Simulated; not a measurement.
# InAs: a As vacancy, part 2 of 3

What does a As vacancy do to the electrons of InAs? The defect is relaxed in a supercell and its densities are compared with the perfect crystal's.

DFT PBE, scalar-relativistic, plane waves, PAW. Earlier steps stand in the parts before.

## 4. The neutral defect

Contents of input.yaml:

```yaml
crystal:
  lattice:
    - [-6.4671, 3.733782, 7.088786]
    - [6.4671, -3.733782, 7.088786]
    - [6.4671, 11.201345, -7.088785]
  atoms:
    - { symbol: In, position: [0.4172357021, 0.0844604898, -0.000104574], spin: 0.2 }
    - { symbol: In, position: [0.9188232101, 0.5878064432, 5.7375e-06] }
    - { symbol: In, position: [0.7536149191, 0.9138829668, 0.1684215491] }
    - { symbol: In, position: [0.2450928632, 0.418174266, 0.1650352758] }
    - { symbol: In, position: [0.0845118139, 0.7473882626, 0.330865179] }
    - { symbol: In, position: [0.5868294925, 0.2464003049, 0.3346794693] }
    - { symbol: In, position: [0.419455, 0.5799885512, 0.500684056] }
    - { symbol: In, position: [0.9186855172, 0.079132765, 0.4990622899] }
    - { symbol: In, position: [0.7534529764, 0.4162873611, 0.6687245961] }
    - { symbol: In, position: [0.2520581138, 0.9116593734, 0.6649775799] }
    - { symbol: In, position: [0.0798338344, 0.2528078972, 0.8347481364] }
    - { symbol: In, position: [0.5851628524, 0.7455808049, 0.8313751228] }
    - { symbol: In, position: [0.8100632176, 0.1771670736, 1.09018e-05], spin: 0.2 }
    - { symbol: In, position: [0.3341308078, 0.6763309327, -4.73782e-05] }
    - { symbol: In, position: [0.1654380658, 0.0079294939, 0.1642104624] }
    - { symbol: In, position: [0.661079891, 0.4789717472, 0.1497097784], spin: 0.2 }
    - { symbol: In, position: [0.4969655737, 0.8278275804, 0.3284913833] }
    - { symbol: In, position: [0.0010849441, 0.3357959763, 0.335127576] }
    - { symbol: In, position: [0.8308429958, 0.6654854274, 0.4952742621] }
    - { symbol: In, position: [0.3355476299, 0.1699013376, 0.5044326102] }
    - { symbol: In, position: [0.1681941736, 0.4993146539, 0.6711473362] }
    - { symbol: In, position: [0.6658537789, 0.0006463299, 0.6647179057] }
    - { symbol: In, position: [0.5107248909, 0.3294234625, 0.8494402122], spin: 0.2 }
    - { symbol: In, position: [0.0010010782, 0.8437027445, 0.8354677427] }
    - { symbol: As, position: [0.1049213347, 0.7761827198, -0.0001999101] }
    - { symbol: As, position: [0.9324965744, 0.1078637135, 0.1646740834] }
    - { symbol: As, position: [0.4375740321, 0.5962336606, 0.1587200724] }
    - { symbol: As, position: [0.270524371, 0.9399686853, 0.3317306403] }
    - { symbol: As, position: [0.767475077, 0.4325035605, 0.3259455017] }
    - { symbol: As, position: [0.6034168593, 0.7690925656, 0.4982737361] }
    - { symbol: As, position: [0.1051289542, 0.2706875871, 0.501524465] }
    - { symbol: As, position: [0.9384726056, 0.6081258172, 0.6678996265] }
    - { symbol: As, position: [0.4414113879, 0.1063908967, 0.6737186624] }
    - { symbol: As, position: [0.27835021, 0.4374882338, 0.8410065471] }
    - { symbol: As, position: [0.7677847429, 0.9433583712, 0.8352382214] }
    - { symbol: As, position: [0.0114219551, 0.3550407998, -0.0001002219] }
    - { symbol: As, position: [0.5287328958, 0.8619749495, -0.0001186592] }
    - { symbol: As, position: [0.3588540724, 0.1947040455, 0.1665320503] }
    - { symbol: As, position: [0.8508766212, 0.6812801183, 0.1649430336] }
    - { symbol: As, position: [0.6873794801, 0.0168626928, 0.3331572008] }
    - { symbol: As, position: [0.1894646128, 0.521492243, 0.3344172759] }
    - { symbol: As, position: [0.0222229778, 0.8511666607, 0.4981407015] }
    - { symbol: As, position: [0.5238826849, 0.3529036441, 0.501514482] }
    - { symbol: As, position: [0.3541410425, 0.6836488497, 0.6666364895] }
    - { symbol: As, position: [0.8549806206, 0.1869413935, 0.6653335341] }
    - { symbol: As, position: [0.6860651405, 0.516396508, 0.8348288068] }
    - { symbol: As, position: [0.1923089611, 0.0279525344, 0.8331858658] }
magnetization:
  spin_polarized: true
basis:
  ecutwfc: 420
  fft_grid_basis: typed
kpoints:
  mp_grid: { grid: [1, 1, 1] }
hamiltonian:
  xc: pbe
  pseudopotentials: { kind: paw }
scf:
  occupations: { method: gaussian, width: 0.05 }
output:
  forces: true
  stress: false
  eigenvalues: true
  bader: true
  write_density: true
  volumetric_format: npy
  populations: true
```

Started as:

```
dft run input.yaml --threads 8 --pin off --max-ram 16384MiB --backend cpu --events-out ev --progress --plain --runs-dir out
```

Standard output:

```text
Warning: RAYON_NUM_THREADS=8 ignored (pool sized by the plan → 8); use --threads N
[... 9 set-up lines as earlier in the session ...]
Crystal: 47 atoms, lattice volume = 1369.369 Å³
Basis set: ecut = 420 eV, 26801 PW (Γ), exchange–correlation on 144×144×200 points (8 copies of the dense FFT grid, shifted against one another)
Bands: 395, of which v1, the nominal top of the filled ones, is band 329 counted from 1 (328 counted from 0)
[... 2 set-up lines as earlier in the session ...]
Magnetic group: BNS 1.1 (UNI 1), of the structure as read, at distance tolerance 1.1e-4 Å
k-points: 1
[... 6 set-up lines as earlier in the session ...]
Starting moments: Σ|m| = 0.8 μB on 4 of 47 sites
[... 2 set-up lines as earlier in the session ...]
SCF iter   1: F=—  HF=-246054.453359 eV  |F-HF|=—  |Δ(HF+E_count)|=         —  Δρ=1.58e-2 (↑1.58e-2 ↓1.54e-2)  dr2=2.44e1  dr2_m=9.11e-2  M=0.120 μB ∫|m|=0.160 μB  β_m=0.30  ethr=3.10e-3  ⟨swp⟩=6.0  Hψ=3092  notcnv=0  defer=2
preconditioner: auto → Kerker (q_TF=auto, 2.414 Å⁻¹)  [metal: Δε(μ)=0.011 eV  Ē_g=13.308 eV  σ=0.050 eV  W_gap=0.12  n_scr=316 (ndim 8)  ℏωp=20.7 eV  f_vac=0.029  D(μ)=22.31/eV (n_scr^D=112)]
spin=Collinear: Kerker preconditioning applied to the charge; magnetization (m = ρ↑ − ρ↓) channel mixes plain (no charge-response kernel on spin).
SCF iter   2: F=—  HF=-246051.462140 eV  |F-HF|=—  |Δ(HF+E_count)|=    2.99e0  Δρ=1.21e-2 (↑1.21e-2 ↓1.19e-2)  dr2=1.40e1  dr2_m=4.56e-2  M=0.108 μB ∫|m|=0.143 μB  β_m=0.30  ethr=3.10e-3  ⟨swp⟩=2.0  Hψ=914  notcnv=0  defer=98
SCF iter   3: F=—  HF=-246048.457425 eV  |F-HF|=—  |Δ(HF+E_count)|=    3.00e0  Δρ=4.02e-3 (↑3.57e-3 ↓4.02e-3)  dr2=7.83e-1  dr2_m=2.28e-2  M=0.093 μB ∫|m|=0.127 μB  β_m=0.30  ethr=2.14e-3  ⟨swp⟩=4.0  Hψ=1137  notcnv=0  defer=114
SCF iter   4: F=—  HF=-246048.242370 eV  |F-HF|=—  |Δ(HF+E_count)|=   2.15e-1  Δρ=1.98e-3 (↑1.97e-3 ↓1.98e-3)  dr2=2.80e-1  dr2_m=1.14e-2  M=0.086 μB ∫|m|=0.115 μB  β_m=0.30  ethr=1.19e-4  ⟨swp⟩=2.0  Hψ=1586  notcnv=0  defer=114
SCF iter   5: F=—  HF=-246048.305986 eV  |F-HF|=—  |Δ(HF+E_count)|=   6.36e-2  Δρ=1.62e-3 (↑1.62e-3 ↓1.41e-3)  dr2=1.10e-1  dr2_m=5.71e-3  M=0.080 μB ∫|m|=0.106 μB  β_m=0.30  ethr=4.26e-5  ⟨swp⟩=2.0  Hψ=1120  notcnv=0  defer=114
SCF iter   6: F=—  HF=-246048.360727 eV  |F-HF|=—  |Δ(HF+E_count)|=   5.47e-2  Δρ=7.68e-4 (↑7.45e-4 ↓7.68e-4)  dr2=1.89e-2  dr2_m=2.86e-3  M=0.075 μB ∫|m|=0.097 μB  β_m=0.30  ethr=1.67e-5  ⟨swp⟩=2.0  Hψ=1352  notcnv=0  defer=114
SCF iter   7: F=—  HF=-246048.356046 eV  |F-HF|=—  |Δ(HF+E_count)|=   4.68e-3  Δρ=5.86e-4 (↑5.23e-4 ↓5.86e-4)  dr2=8.89e-3  dr2_m=1.43e-3  M=0.070 μB ∫|m|=0.090 μB  β_m=0.30  ethr=2.88e-6  ⟨swp⟩=2.0  Hψ=1334  notcnv=0  defer=114
Mixer restart at iter 7: flushing history
spin-set hold released at iteration 7 (site moments contracting): the magnetisation degrees of freedom join the quasi-Newton model from the next iteration; the mixer history was flushed
SCF iter   8: F=—  HF=-246048.357730 eV  |F-HF|=—  |Δ(HF+E_count)|=   1.68e-3  Δρ=4.35e-4 (↑3.84e-4 ↓4.35e-4)  dr2=6.55e-3  dr2_m=7.18e-4  M=0.066 μB ∫|m|=0.084 μB  β_m=0.61  ethr=1.35e-6  ⟨swp⟩=1.0  Hψ=676  notcnv=0  defer=114
SCF iter   9: F=—  HF=-246048.362224 eV  |F-HF|=—  |Δ(HF+E_count)|=   4.49e-3  Δρ=1.11e-4 (↑1.02e-4 ↓1.11e-4)  dr2=2.06e-3  dr2_m=7.11e-6  M=0.052 μB ∫|m|=0.064 μB  β_m=0.67  ethr=9.97e-7  ⟨swp⟩=2.0  Hψ=864  notcnv=0  defer=114
SCF iter  10: F=—  HF=-246048.363494 eV  |F-HF|=—  |Δ(HF+E_count)|=   1.27e-3  Δρ=6.23e-5 (↑5.81e-5 ↓6.23e-5)  dr2=8.90e-4  dr2_m=5.42e-6  M=0.042 μB ∫|m|=0.051 μB  β_m=0.83  ethr=3.13e-7  ⟨swp⟩=2.0  Hψ=864  notcnv=0  defer=114
SCF iter  11: F=—  HF=-246048.364006 eV  |F-HF|=—  |Δ(HF+E_count)|=   5.12e-4  Δρ=2.12e-5 (↑2.12e-5 ↓1.96e-5)  dr2=1.17e-4  dr2_m=3.24e-7  M=0.024 μB ∫|m|=0.029 μB  β_m=0.86  ethr=1.35e-7  ⟨swp⟩=2.0  Hψ=864  notcnv=0  defer=114
SCF iter  12: F=—  HF=-246048.363995 eV  |F-HF|=—  |Δ(HF+E_count)|=   1.07e-5  Δρ=1.17e-5 (↑1.17e-5 ↓1.03e-5)  dr2=3.35e-5  dr2_m=1.53e-7  M=0.017 μB ∫|m|=0.020 μB  β_m=0.93  ethr=1.79e-8  ⟨swp⟩=2.0  Hψ=864  notcnv=0  defer=114
SCF iter  13: F=—  HF=-246048.364523 eV  |F-HF|=—  |Δ(HF+E_count)|=   5.28e-4  Δρ=4.52e-6 (↑4.52e-6 ↓4.47e-6)  dr2=8.12e-6  dr2_m=5.14e-8  M=0.011 μB ∫|m|=0.013 μB  β_m=0.96  ethr=5.10e-9  ⟨swp⟩=2.0  Hψ=932  notcnv=0  defer=114
SCF iter  14: F=—  HF=-246048.364526 eV  |F-HF|=—  |Δ(HF+E_count)|=   2.52e-6  Δρ=3.23e-6 (↑3.23e-6 ↓3.19e-6)  dr2=2.58e-6  dr2_m=2.52e-8  M=0.007 μB ∫|m|=0.009 μB  β_m=0.83  ethr=1.24e-9  ⟨swp⟩=2.0  Hψ=1334  notcnv=0  defer=114
SCF iter  15: F=—  HF=-246048.364526 eV  |F-HF|=—  |Δ(HF+E_count)|=   1.33e-7  Δρ=1.83e-6 (↑1.60e-6 ↓1.83e-6)  dr2=6.32e-7  dr2_m=1.02e-8  M=0.005 μB ∫|m|=0.006 μB  β_m=0.92  ethr=3.92e-10  ⟨swp⟩=2.0  Hψ=1334  notcnv=0  defer=114
SCF iter  16: F=—  HF=-246048.364526 eV  |F-HF|=—  |Δ(HF+E_count)|=   1.43e-7  Δρ=7.11e-7 (↑7.11e-7 ↓6.28e-7)  dr2=5.36e-8  dr2_m=2.47e-9  M=0.002 μB ∫|m|=0.003 μB  β_m=0.96  ethr=1.52e-11  ⟨swp⟩=10.0  Hψ=4580  notcnv=0
SCF iter  17: F=—  HF=-246048.364526 eV  |F-HF|=—  |Δ(HF+E_count)|=   3.51e-8  Δρ=4.11e-7 (↑4.11e-7 ↓3.79e-7)  dr2=1.83e-8  dr2_m=1.22e-9  M=0.002 μB ∫|m|=0.002 μB  β_m=0.98  ethr=8.15e-12  ⟨swp⟩=3.0  Hψ=2099  notcnv=0
SCF iter  18: F=-246048.364526 eV  HF=-246048.364526 eV  |F-HF|=9.60e-10  |Δ(HF+E_count)|=   1.42e-8  Δρ=2.17e-7 (↑2.17e-7 ↓2.17e-7)  dr2=2.88e-9  dr2_m=3.68e-10  M=0.001 μB ∫|m|=0.001 μB  ethr=2.78e-12  ⟨swp⟩=3.0  Hψ=2108  notcnv=0
SCF 1 converged in 18 iterations: F = -246048.364526 eV  dr2 = 2.88e-9
WARN: the starting moments were not kept: the SCF closed with an absolute magnetisation of 1.0e-3 μB, where they sum to 0.8 μB in size (4 sites). That is at most 0.1 of that sum. Measured as dr2_m measures the in/out step, that magnetisation stands 7.6e-9 eV from none, at or under the dr2_threshold of 1.0e-7 eV: it is no larger than a step whose dr2_m would equal this threshold. The system may hold no moment; this SCF shows only that its start led to no more than that. To try another start: raise the starting moments (crystal.atoms[].spin, magnetization.per_species, magnetization.initial_magnetization, or on a non-collinear deck that types none of these the spinor_matrix: blocks that start its atoms; where the total moment is fixed, keep their sum and leave initial_magnetization as it is; typed ones take the place of any that the run laid by itself, positive ones on a crystal's lanthanoids without a Hubbard term where scf.initial_density.shell_occupations: [] is typed) or, if the notice of its spin-set hold's release reads "site moments contracting" or "site moments show no strong build", lengthen the hold (scf.mixing.spin_hold: { on: { confirm: 4 } }). Each may lead to a state that holds a moment. A second SCF, from the converged charge density, with the starting moments and any scf.initial_density.shell_occupations laid on it anew, would have followed, and was not run: the deck does not ask for one (magnetization.retry_lost_moments is false, the default). To let it run, set magnetization.retry_lost_moments: true and run the deck again, where that key's refused combinations let it; where memory then withholds it, that run's warning says so.
SCF converged after 18 iterations
Magnetization: 0.0009 μB (328.5004 up, 328.4996 down)
Absolute magnetization: 0.0010 μB (∫|ρ↑−ρ↓|, with the PAW one-centre terms)
Spin contamination: 0.0000 ħ² per cell (⟨S²⟩ above its minimum at these occupations)
Per-site moments (μB) at R_I (Å): [(1.2423618382202775e-5, 1.0787546718961987), (1.7157880772132923e-5, 1.0826941379906772), (1.3216192135353544e-5, 1.0869625751558627), (1.3654884051951305e-5, 1.0876780696435209), (1.0547073317009245e-5, 1.0823696036245452), (1.5074044560028015e-5, 1.0829845163039757), (1.3224111127934658e-5, 1.0831526005796515), (1.3224505643817177e-5, 1.0831474041877385), (1.0545773875889838e-5, 1.0823599018792693), (1.5098206617512935e-5, 1.0831291246563153), (1.3638189506568577e-5, 1.0875089770609283), (1.3256719896871836e-5, 1.0874681716004164), (9.750128120442547e-6, 1.10764780809378), (3.776276694430112e-6, 1.0817528536559617), (7.739011040325862e-7, 1.0896947395292735), (8.620559703127353e-6, 1.1035138709814516), (2.6215178609068896e-6, 1.0962035643730832), (4.797223514355666e-6, 1.0849819807573944), (2.119418562275172e-6, 1.0851596594862318), (2.1079379205149004e-6, 1.0855554067776192), (2.622768643616854e-6, 1.096213586902627), (4.797130612393573e-6, 1.0845399810902328), (8.448698798355914e-6, 1.1029794235344286), (7.728427883329776e-7, 1.0897525649981685), (2.9042330025083504e-6, 1.0817528536559617), (1.866845513978727e-6, 1.0971480340697715), (4.326810667469045e-6, 1.0927030760581666), (-8.887783707572996e-7, 1.0982673857537244), (4.757194988356791e-6, 1.0849819807573944), (1.9077242982852365e-6, 1.0851596594862318), (1.8956392440993305e-6, 1.0855554067776192), (-9.15488288748963e-7, 1.0982360113178433), (4.6080018813842295e-6, 1.0845399810902328), (4.23508357486879e-6, 1.0929520954878553), (1.8401543175164944e-6, 1.0969898805357854), (2.7592181286650526e-5, 1.0826941379906772), (1.2629814927167479e-5, 1.0787546718961987), (1.0268302103394917e-5, 1.0829964691582872), (2.081611174036895e-5, 1.0869625751558627), (1.6036175883164167e-5, 1.0829845163039757), (1.170922204861403e-5, 1.0823696036245452), (1.3085596614014525e-5, 1.0831474041877385), (1.3030271432626483e-5, 1.0831526005796515), (1.6042695451035884e-5, 1.0831291246563153), (1.169001365749537e-5, 1.0823599018792693), (2.0637276196366358e-5, 1.0874681716004164), (1.0221113321159606e-5, 1.0829663667634475)]
Free energy (F): -246048.364526 eV
Harris-Foulkes:  -246048.364526 eV  (|F-HF|=9.60e-10)
Internal energy: -246048.336317 eV  (E = F + TS)
E sigma→0 (E₀):  -246048.350421 eV
Entropy (-TS):   -0.028209 eV (-0.600 meV/atom)
Fermi energy:    7.489345 eV
--- Per-component energies (eV) ---
  E_band       = -7595.662492
  E_kinetic    = 8194.480945
  E_local      = -78762.271018  (includes V_loc(G=0)·N_el)
  E_nonlocal   = -6612.862096
  E_hartree    = 37866.103088
  E_xc         = -6981.148352
  E_vxc        = -4195.239910  (∫ρ·V_xc dr)
  E_paw        = -141932.399700  (= ΣΔE_a)
  E_vpaw       = -1951.979003  (= ΣTr[D̂ρ^β])
  E_aug_tail   = 0.000817  (compensation charges beyond the density's cutoff)
  E_ewald      = -57820.240001
  E_smearing   = -0.028209  (= −TS)
  E_closure    = 0.000000  (closes the sum)
  Σ components = -246048.364526   (vs F -246048.364526, Δ=0.00e0)
--- Forces (eV/Å), atoms counted from 1 ---
  atom   1  In    -0.00772406     0.00673077    -0.04141041
  atom   2  In     0.00144631    -0.00670302     0.01949144
  atom   3  In     0.00912923     0.00209996     0.00789515
  atom   4  In     0.01022868    -0.00725138     0.00208834
  atom   5  In    -0.00626196     0.00525942    -0.01079701
  atom   6  In    -0.01116502     0.01410498     0.01558530
  atom   7  In    -0.00579342    -0.00326717    -0.00144996
  atom   8  In    -0.00029965     0.00738552     0.00078540
  atom   9  In    -0.00333179     0.00650112    -0.01102011
  atom  10  In    -0.01929861     0.00283962     0.00620732
  atom  11  In     0.01119179    -0.00491654     0.00638906
  atom  12  In    -0.00511277    -0.00658142     0.00226481
  atom  13  In     0.02615522    -0.01182659    -0.01690016
  atom  14  In    -0.00808760     0.00098408    -0.01034682
  atom  15  In    -0.00825453    -0.00670470     0.00567189
  atom  16  In    -0.02821229    -0.01222768    -0.00012284
  atom  17  In     0.00516156     0.01154784     0.00622733
  atom  18  In     0.00622244    -0.01089132    -0.00263533
  atom  19  In     0.00672931    -0.00442979     0.01369939
  atom  20  In     0.01144016    -0.01531941     0.01796783
  atom  21  In    -0.00463111    -0.00498667     0.00417904
  atom  22  In     0.00383103     0.00106667     0.00269281
  atom  23  In     0.00528326     0.03312512     0.00680170
  atom  24  In    -0.00504779     0.01084383     0.00357852
  atom  25  As     0.00683753    -0.00096269    -0.00053841
  atom  26  As     0.00628638     0.00431383    -0.00969677
  atom  27  As     0.00386881    -0.01202974    -0.01134729
  atom  28  As     0.00190004     0.00178028    -0.00888811
  atom  29  As    -0.01113574     0.01548492    -0.00942012
  atom  30  As    -0.00827361    -0.00500258     0.00083017
  atom  31  As    -0.00398197     0.01242058    -0.00103317
  atom  32  As     0.00043969    -0.00050121    -0.00445067
  atom  33  As    -0.01671974     0.00361484    -0.01125783
  atom  34  As     0.01042957     0.00227564    -0.00784831
  atom  35  As    -0.00058759    -0.01068306    -0.01033500
  atom  36  As    -0.00983069     0.00781834     0.01502760
  atom  37  As     0.01409960    -0.00649226     0.02081512
  atom  38  As    -0.01222075    -0.00955581     0.01217723
  atom  39  As     0.00619588     0.00706141     0.00134999
  atom  40  As     0.00142390    -0.00889291     0.00097475
  atom  41  As     0.00005270    -0.00295655     0.00086742
  atom  42  As     0.00473778    -0.00684070    -0.00642318
  atom  43  As     0.00688397     0.00027855    -0.01065240
  atom  44  As     0.00891975     0.00193418     0.00315520
  atom  45  As     0.00286962    -0.00177811    -0.00282270
  atom  46  As     0.00004727    -0.01144019    -0.00040215
  atom  47  As     0.00415930     0.01277003     0.01308606
  max |Σ_I F_I| component: 1.02e-5 eV/Å
--- Band table (eV) ---
[... 2 lines left out ...]
--- Löwdin populations: 47 sites ---
  site symbol       q [e]    m [muB]
     0     In     12.7326     0.0001
     1     In     12.7302     0.0000
     2     In     12.7208     0.0000
     3     In     12.7202     0.0000
     4     In     12.7210     0.0000
     5     In     12.7192     0.0000
     6     In     12.7147     0.0000
     7     In     12.7147     0.0000
     8     In     12.7210     0.0000
     9     In     12.7190     0.0000
    10     In     12.7201     0.0000
    11     In     12.7208     0.0000
    12     In     12.8042     0.0001
    13     In     12.7097     0.0000
    14     In     12.7100     0.0000
    15     In     12.8047     0.0001
    16     In     12.7217     0.0000
    17     In     12.7118     0.0000
    18     In     12.7112     0.0000
    19     In     12.7112     0.0000
    20     In     12.7217     0.0000
    21     In     12.7117     0.0000
    22     In     12.8028     0.0001
    23     In     12.7099     0.0000
    24     As     15.2457     0.0000
    25     As     15.2312     0.0000
    26     As     15.2304     0.0000
    27     As     15.2404    -0.0000
    28     As     15.2338     0.0000
    29     As     15.2535    -0.0000
    30     As     15.2535    -0.0000
    31     As     15.2404    -0.0000
    32     As     15.2339     0.0000
    33     As     15.2306     0.0000
    34     As     15.2312     0.0000
    35     As     15.2420     0.0000
    36     As     15.2385     0.0000
    37     As     15.2458     0.0000
    38     As     15.2429     0.0000
    39     As     15.2633     0.0000
    40     As     15.2632     0.0000
    41     As     15.2587     0.0000
    42     As     15.2587     0.0000
    43     As     15.2633     0.0000
    44     As     15.2632     0.0000
    45     As     15.2430     0.0000
    46     As     15.2458     0.0000
  spilling = 0.001312 (of n_electrons = 657.000000)
--- Bader charges: 47 sites ---
  site symbol  charge [e]  shift [e]    m [muB]
     0     In      0.5987     0.0016     0.0001
     1     In      0.7174     0.0020     0.0000
     2     In      0.7272     0.0020     0.0000
     3     In      0.7295     0.0019     0.0000
     4     In      0.7282     0.0019     0.0000
     5     In      0.7308     0.0019     0.0000
     6     In      0.7360     0.0020     0.0000
     7     In      0.7360     0.0020     0.0000
     8     In      0.7282     0.0019     0.0000
     9     In      0.7309     0.0019     0.0000
    10     In      0.7297     0.0019     0.0000
    11     In      0.7271     0.0020     0.0000
    12     In      0.5336     0.0009     0.0001
    13     In      0.7311     0.0019     0.0000
    14     In      0.7273     0.0016     0.0000
    15     In      0.5315     0.0011     0.0001
    16     In      0.7266     0.0017     0.0000
    17     In      0.7384     0.0019     0.0000
    18     In      0.7322     0.0017     0.0000
    19     In      0.7321     0.0017     0.0000
    20     In      0.7265     0.0017     0.0000
    21     In      0.7385     0.0019     0.0000
    22     In      0.5335     0.0011     0.0001
    23     In      0.7274     0.0016     0.0000
    24     As     -0.7355     0.0021     0.0000
    25     As     -0.7178     0.0016     0.0000
    26     As     -0.7148     0.0016     0.0000
    27     As     -0.7209     0.0015     0.0000
    28     As     -0.7220     0.0017     0.0000
    29     As     -0.7413     0.0019     0.0000
    30     As     -0.7413     0.0019     0.0000
    31     As     -0.7209     0.0015     0.0000
    32     As     -0.7219     0.0017     0.0000
    33     As     -0.7151     0.0016     0.0000
    34     As     -0.7178     0.0016     0.0000
    35     As     -0.7310     0.0018     0.0001
    36     As     -0.7208     0.0019     0.0000
    37     As     -0.7258     0.0018     0.0000
    38     As     -0.7289     0.0018     0.0000
    39     As     -0.7461     0.0021     0.0000
    40     As     -0.7467     0.0021     0.0000
    41     As     -0.7410     0.0020     0.0000
    42     As     -0.7409     0.0020     0.0000
    43     As     -0.7460     0.0021     0.0000
    44     As     -0.7467     0.0021     0.0000
    45     As     -0.7291     0.0018     0.0000
    46     As     -0.7258     0.0018     0.0000
  estimated error of the sums over rays = 4.1e-4 e
```

It took 2.6 min on 8 threads of Arm Neoverse N1, shared host; peak memory 3 GiB.

Density of the defect cell less that of the perfect one in a lattice plane of the grid's cell (edges 10.30 and 10.30 Å, at 0.000 of the third edge), which holds In and As.

Ten even steps from '0' (-18.25 e/Å³) to '9' (5.56 e/Å³):
```
777777777777777777777777
777777777777898777777777
777777777777488777777777
778877777777677777777777
776677777777777777777777
777777778877777777777777
777777776777777777777777
777777777777777777777777
777777777777777777777777
777777777777777777777777
777777777777777777777777
877777777777777777777777
947777777777777777777778
777777777777772167777777
777777777777760067787777
777777777777777777897677
777777777777777777886677
777777777777777777777777
777777777777777777777777
777777777777777777777777
```
Columns run along the first of these edges and rows up along the second, over one cell in 24 and 20 even steps from the bottom left corner. Atoms in the plane (fractional): In at (0.42, 0.08), In at (0.92, 0.59), In at (0.81, 0.18), In at (0.33, 0.68), As at (0.10, 0.78), As at (0.01, 0.36), As at (0.53, 0.86).

(Continued in part 3 of 3.)
